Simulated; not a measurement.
# AlHF2: one candidate of a structure search

The task: take a trial cell of AlHF2 to zero force and stress.

Method: DFT PBE, scalar-relativistic, plane waves, PAW.

1 further run of the same task is left out (it didn't finish).

## 1. The starting structure

Symmetry: P6_3/mmc, No. 194, hexagonal system. The conventional cell has a = 2.836 Å, b = 2.836 Å, c = 12.245 Å, α = 90.00°, β = 90.00°, γ = 120.00°. Al (site symmetry -6m2) has 6 F at 2.55 Å and 6 Al at 2.84 Å as nearest neighbours. H (site symmetry -3m) has 6 F at 1.98 Å as nearest neighbours. F (site symmetry 3m) is surrounded by 3 H at 1.98 Å and 3 Al at 2.55 Å.

Coordinates:

```cif
data_structure
_symmetry_space_group_name_H-M 'P 1'
_symmetry_Int_Tables_number 1
_cell_length_a 2.8365
_cell_length_b 2.8365
_cell_length_c 12.2446
_cell_angle_alpha 90.000
_cell_angle_beta 90.000
_cell_angle_gamma 120.000
_cell_volume 85.32
loop_
_atom_site_label
_atom_site_type_symbol
_atom_site_fract_x
_atom_site_fract_y
_atom_site_fract_z
_atom_site_occupancy
Al1 Al 0.66667 0.33333 0.25000 1
Al2 Al 0.33333 0.66667 0.75000 1
H1 H 0.00000 0.00000 0.00000 1
H2 H 0.00000 0.00000 0.50000 1
F1 F 0.66667 0.33333 0.90942 1
F2 F 0.33333 0.66667 0.09058 1
F3 F 0.33333 0.66667 0.40942 1
F4 F 0.66667 0.33333 0.59058 1
```

The cell is invented: species swapped into a database cell of Nb2GaC (P6_3/mmc, No. 194), with F on the Nb sites, Al on the Ga sites and H on the C sites. Its size is a rough estimate.

## 2. A first look at the guess

Input file input.yaml:

```yaml
crystal:
  lattice:
    - [2.83647198, 0.0, 0.0]
    - [-1.41823599, 2.45645679, 0.0]
    - [0.0, 0.0, 12.24459249]
  atoms:
    - { symbol: Al, position: [0.66666667, 0.33333333, 0.25] }
    - { symbol: Al, position: [0.33333333, 0.66666667, 0.75] }
    - { symbol: H, position: [0.0, 0.0, 0.0] }
    - { symbol: H, position: [0.0, 0.0, 0.5] }
    - { symbol: F, position: [0.66666667, 0.33333333, 0.90941942] }
    - { symbol: F, position: [0.33333333, 0.66666667, 0.09058058] }
    - { symbol: F, position: [0.33333333, 0.66666667, 0.40941942] }
    - { symbol: F, position: [0.66666667, 0.33333333, 0.59058058] }
basis:
  ecutwfc: 420
kpoints:
  mp_grid: { grid: [6, 6, 2] }
hamiltonian:
  xc: pbe
scf:
  occupations: { method: gaussian, width: 0.1 }
  lower_state_search: "off"
output:
  forces: true
  stress: true
  eigenvalues: true
```

Launch:

```bash
$ dft run input.yaml --threads 1 --pin off --max-ram 2560MiB --backend cpu --events-out ev --progress --plain --runs-dir out
```

Standard output, cut to the lines that bear on the results:

```text
Warning: RAYON_NUM_THREADS=1 ignored (pool sized by the plan → 1); use --threads N
[...]
Pseudopotentials: kind: paw
Pseudopotential: Al, paw, valence charge 3, recommended cutoff 420 eV (normal), Al.paw
Pseudopotential: H, paw, valence charge 1, recommended cutoff 420 eV (normal), H.paw
Pseudopotential: F, paw, valence charge 7, recommended cutoff 420 eV (normal), F.paw
Functional definition: PBE
[...]
Crystal: 8 atoms, lattice volume = 85.316 Å³
Basis set: ecut = 420 eV, 1649 PW (Γ), exchange–correlation on 40×40×180 points (8 copies of the dense FFT grid, shifted against one another)
Bands: 26, of which v1, the nominal top of the filled ones, is band 18 counted from 1 (17 counted from 0)
Symmetry: 24 space group operations
[...]
Fermi energy:    4.327776 eV
[...]
--- Forces (eV/Å), atoms counted from 1 ---
  atom   1  Al     0.00000000     0.00000000     0.00000000
  atom   2  Al     0.00000000    -0.00000000    -0.00000000
  atom   3  H     -0.00000000     0.00000000    -0.00000000
  atom   4  H     -0.00000000     0.00000000     0.00000000
  atom   5  F     -0.00000000    -0.00000000     0.25980052
  atom   6  F      0.00000000     0.00000000    -0.25980052
  atom   7  F     -0.00000000     0.00000000     0.25980052
  atom   8  F      0.00000000    -0.00000000    -0.25980052
[...]
--- Stress (GPa, compression-positive) ---
      -11.839419       0.000000       0.000000
        0.000000     -11.839419      -0.000000
        0.000000      -0.000000     -14.249540
  P = ⅓ Tr σ = -12.6428 GPa (-126.428 kbar)
--- Band table (eV; the first three rows and the last of 14) ---
[... band rows left out ...]
[...]
```

It took 1.1 s on 1 thread of Intel Xeon Platinum 8488C (Sapphire Rapids), shared host; peak memory 0.39 GiB.

Read-out: pressure -12.6 GPa, largest force 0.26 eV/Å, gap on this mesh none (metal). A guess like this is first relaxed loosely on the coarse mesh.

## 3. Spin check on a coarse mesh

Input file input.yaml:

```yaml
crystal:
  lattice:
    - [2.83647198, 0.0, 0.0]
    - [-1.41823599, 2.45645679, 0.0]
    - [0.0, 0.0, 12.24459249]
  atoms:
    - { symbol: Al, position: [0.66666667, 0.33333333, 0.25] }
    - { symbol: Al, position: [0.33333333, 0.66666667, 0.75] }
    - { symbol: H, position: [0.0, 0.0, 0.0] }
    - { symbol: H, position: [0.0, 0.0, 0.5] }
    - { symbol: F, position: [0.66666667, 0.33333333, 0.90941942], spin: 1.0 }
    - { symbol: F, position: [0.33333333, 0.66666667, 0.09058058], spin: 1.0 }
    - { symbol: F, position: [0.33333333, 0.66666667, 0.40941942], spin: 1.0 }
    - { symbol: F, position: [0.66666667, 0.33333333, 0.59058058], spin: 1.0 }
basis:
  ecutwfc: 420
kpoints:
  mp_grid: { grid: [6, 6, 2] }
hamiltonian:
  xc: pbe
scf:
  occupations: { method: gaussian, width: 0.1 }
  lower_state_search: "off"
output:
  forces: true
  stress: true
  eigenvalues: true
  populations: true
magnetization:
  spin_polarized: true
```

Launch:

```bash
$ dft run input.yaml --threads 1 --pin off --max-ram 2560MiB --backend cpu --events-out ev --progress --plain --runs-dir out
```

Standard output, cut to the lines that bear on the results:

```text
[...]
SCF converged after 17 iterations
Magnetization: -0.0000 μB (18.0000 up, 18.0000 down)
Absolute magnetization: 0.0000 μB (∫|ρ↑−ρ↓|, with the PAW one-centre terms)
Spin contamination: 0.0000 ħ² per cell (⟨S²⟩ above its minimum at these occupations)
[...]
Free energy (F): -4334.824266 eV
[...]
E sigma→0 (E₀):  -4334.820156 eV
Entropy (-TS):   -0.008218 eV (-1.027 meV/atom)
Fermi energy:    4.327771 eV
[...]
--- Band table (eV; the first three rows and the last of 28) ---
[... band rows left out ...]
[...]
--- Löwdin populations: 8 sites ---
  site symbol       q [e]    m [muB]
     0     Al      2.4101    -0.0000
     1     Al      2.4101    -0.0000
     2      H      0.5517    -0.0000
     3      H      0.5517    -0.0000
     4      F      7.4602    -0.0000
     5      F      7.4602    -0.0000
     6      F      7.4602    -0.0000
     7      F      7.4602    -0.0000
  spilling = 0.006544 (of n_electrons = 36.000000)
```

Run time: 4.5 s. Hardware: 1 thread of Intel Xeon Platinum 8488C (Sapphire Rapids), shared host; peak memory 0.41 GiB.

By site:

```csv
atom,Löwdin electrons
Al1,2.41
Al2,2.41
H3,0.55
H4,0.55
F5,7.46
F6,7.46
F7,7.46
F8,7.46
```

The Löwdin counts miss 0.24 of the 36 electrons, which the atomic orbitals do not span, so they are no charges.

The same cell is solved with trial moments on F. The largest site moment that stays is 0.00 μB and the cell's total 0.00 μB. The workflow keeps spin only above 0.25 μB on a site, so the next run goes without spin.

[end of part 1 of 3]
